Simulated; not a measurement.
# EuIn4Pd (Cmcm): the equilibrium volume

At what volume is EuIn4Pd (Cmcm) free of pressure?

Method: DFT r²SCAN, scalar-relativistic, plane waves, PAW.

### Step 1. The structure to begin with

It takes space group Cmcm (No. 63, orthorhombic). The conventional cell has a = 4.592 Å, b = 17.156 Å, c = 7.416 Å, α = 90.00°, β = 90.00°, γ = 90.00°. Eu (site symmetry m2m) is surrounded by 11 In at 3.27 to 3.64 Å and 2 Pd at 3.49 Å. Around In (site symmetry 2/m) lie 8 In at 3.17 to 3.71 Å and 4 Eu at 3.63 Å. In (site symmetry m) is surrounded by 3 Pd at 2.72 to 2.83 Å and 1 In at 2.99 Å. Around In (site symmetry m2m) lie 1 Pd at 2.67 Å and 4 In at 3.17 Å and 1 Eu at 3.27 Å. Pd (site symmetry m2m) has 7 In at 2.67 to 2.83 Å in its first shell of neighbours.

Coordinates:

```
CELL_PARAMETERS angstrom
2.29607 -8.57788 0.00000
2.29607 8.57788 0.00000
0.00000 0.00000 7.41608
ATOMIC_POSITIONS crystal
Eu 0.12306 0.87694 0.25000
Eu 0.87694 0.12306 0.75000
In 0.50000 0.50000 0.00000
In 0.50000 0.50000 0.50000
In 0.68362 0.31638 0.54818
In 0.31638 0.68362 0.45182
In 0.31638 0.68362 0.04818
In 0.68362 0.31638 0.95182
In 0.06782 0.93218 0.75000
In 0.93218 0.06782 0.25000
Pd 0.22372 0.77628 0.75000
Pd 0.77628 0.22372 0.25000
```

The moments start at Eu 7.00 μB.

### Step 2. At the starting volume (r²SCAN, 4×4×4 mesh)

File input.yaml:

```yaml
crystal:
  lattice:
    - [2.29607253, -8.57787551, 0.0]
    - [2.29607253, 8.57787551, 0.0]
    - [0.0, 0.0, 7.41607867]
  atoms:
    - { symbol: Eu, position: [0.12306285, 0.87693715, 0.25], spin: 7.0 }
    - { symbol: Eu, position: [0.87693715, 0.12306285, 0.75], spin: 7.0 }
    - { symbol: In, position: [0.5, 0.5, 0.0] }
    - { symbol: In, position: [0.5, 0.5, 0.5] }
    - { symbol: In, position: [0.68361926, 0.31638074, 0.54817989] }
    - { symbol: In, position: [0.31638074, 0.68361926, 0.45182011] }
    - { symbol: In, position: [0.31638074, 0.68361926, 0.04817989] }
    - { symbol: In, position: [0.68361926, 0.31638074, 0.95182011] }
    - { symbol: In, position: [0.06781619, 0.93218381, 0.75] }
    - { symbol: In, position: [0.93218381, 0.06781619, 0.25] }
    - { symbol: Pd, position: [0.22371808, 0.77628192, 0.75] }
    - { symbol: Pd, position: [0.77628192, 0.22371808, 0.25] }
basis:
  ecutwfc: 500
kpoints:
  mp_grid: { grid: [4, 4, 4] }
hamiltonian:
  xc: r2scan
scf:
  occupations: { method: gaussian, width: 0.1 }
  lower_state_search: "off"
output:
  forces: true
  stress: true
  eigenvalues: true
  populations: true
  hubbard: { sites: [{ species: Eu, l: f }] }
magnetization:
  spin_polarized: true
```

On the command line:

```sh
dft run input.yaml --threads 8 --pin off --max-ram 14336MiB --backend cpu --events-out ev --progress --plain --runs-dir out
```

Log (excerpt; [...] marks lines left out):

```text
Warning: RAYON_NUM_THREADS=8 ignored (pool sized by the plan → 8); use --threads N
Eu: projections on atomic orbitals take those of the free atom [Kr 4d10] 4f7 5s2 5p6 5d0 6s2, of charge +0.00 (hamiltonian.pseudopotentials.projection_atoms); the dataset's partial waves leave at most 1.0e-3 of an orbital's norm unspanned inside its sphere
[...]
Pseudopotentials: kind: paw
Pseudopotential: Eu, paw, valence charge 17, recommended cutoff 500 eV (meta_gga), Eu.paw
Pseudopotential: In, paw, valence charge 13, recommended cutoff 500 eV (meta_gga), In.paw
Pseudopotential: Pd, paw, valence charge 18, recommended cutoff 500 eV (meta_gga), Pd.paw
Functional definition: r2SCAN
[...]
Crystal: 12 atoms, lattice volume = 292.126 Å³
Basis set: ecut = 500 eV, 7425 PW (Γ), exchange–correlation on 288×288×240 points (64 copies of the dense FFT grid, shifted against one another)
Bands: 113, of which v1, the nominal top of the filled ones, is band 87 counted from 1 (86 counted from 0)
Symmetry: 8 space group operations
Space group: Cmcm (ITA 63), of the structure as read, at distance tolerance 6.6e-5 Å
Magnetic group: BNS 63.457 (UNI 555), of the structure as read, at distance tolerance 6.6e-5 Å
k-points: 21 of 64
[...]
Starting moments: Σ|m| = 14 μB on 2 of 12 sites
[...]
  atom   6  In     0.00000000     0.05364807    -0.04836926
  atom   7  In     0.00000000     0.05364807     0.04836926
  atom   8  In     0.00000000    -0.05364807    -0.04836926
[...]
--- Stress (GPa, compression-positive) ---
       -0.585295       0.000000       0.000000
        0.000000      -1.347564       0.000000
        0.000000       0.000000      -0.993198
  P = ⅓ Tr σ = -0.9754 GPa (-9.754 kbar)
--- Band table (eV; the first three rows and the last of 42) ---
[...]
--- Löwdin populations: 12 sites ---
  site symbol       q [e]    m [muB]
     0     Eu     16.8986     7.0390
     1     Eu     16.8986     7.0390
     2     In     13.0252    -0.0416
     3     In     13.0252    -0.0416
     4     In     13.2464    -0.0170
     5     In     13.2464    -0.0170
     6     In     13.2464    -0.0170
     7     In     13.2464    -0.0170
     8     In     13.0629    -0.0094
     9     In     13.0629    -0.0094
    10     Pd     17.3505    -0.0116
    11     Pd     17.3505    -0.0116
  spilling = 0.001955 (of n_electrons = 174.000000)
--- Occupation matrices: 2 shells (Löwdin-built; ε = 2.00e-2, provisional) ---
  Eu0 f_4F: site group C2v (mm2)
  Eu0 f_4F up     Tr n = 6.8415  λ = 0.957 0.965 0.974 0.980 0.983 0.988 0.994  [7× z3 0.14 A1(0.29)]
  Eu0 f_4F dn     Tr n = 0.0194  λ = 0.002 0.002 0.002 0.003 0.003 0.003 0.004  [7× z3 0.14 A1(0.29)]
  Eu1 f_4F: site group C2v (mm2)
  Eu1 f_4F up     Tr n = 6.8415  λ = 0.957 0.965 0.974 0.980 0.983 0.988 0.994  [7× z3 0.14 A1(0.29)]
  Eu1 f_4F dn     Tr n = 0.0194  λ = 0.002 0.002 0.002 0.003 0.003 0.003 0.004  [7× z3 0.14 A1(0.29)]
  Tr n, λ and their labels are of the run-group-symmetrised matrices; stabiliser: 8 of 16 elements of G0×{1,Θ} (closed), max defect 9.0e-16 at τ = 4.2e-3
```

Wall time 89 s (8 threads of Arm Neoverse V1, shared host); peak memory 3.9 GiB.

This gives: volume 24.344 Å³/atom, pressure -0.98 GPa, a metal on this mesh, spin moments in the atoms' spheres Eu 6.84 μB.

(Part 1 of 2 ends here.)
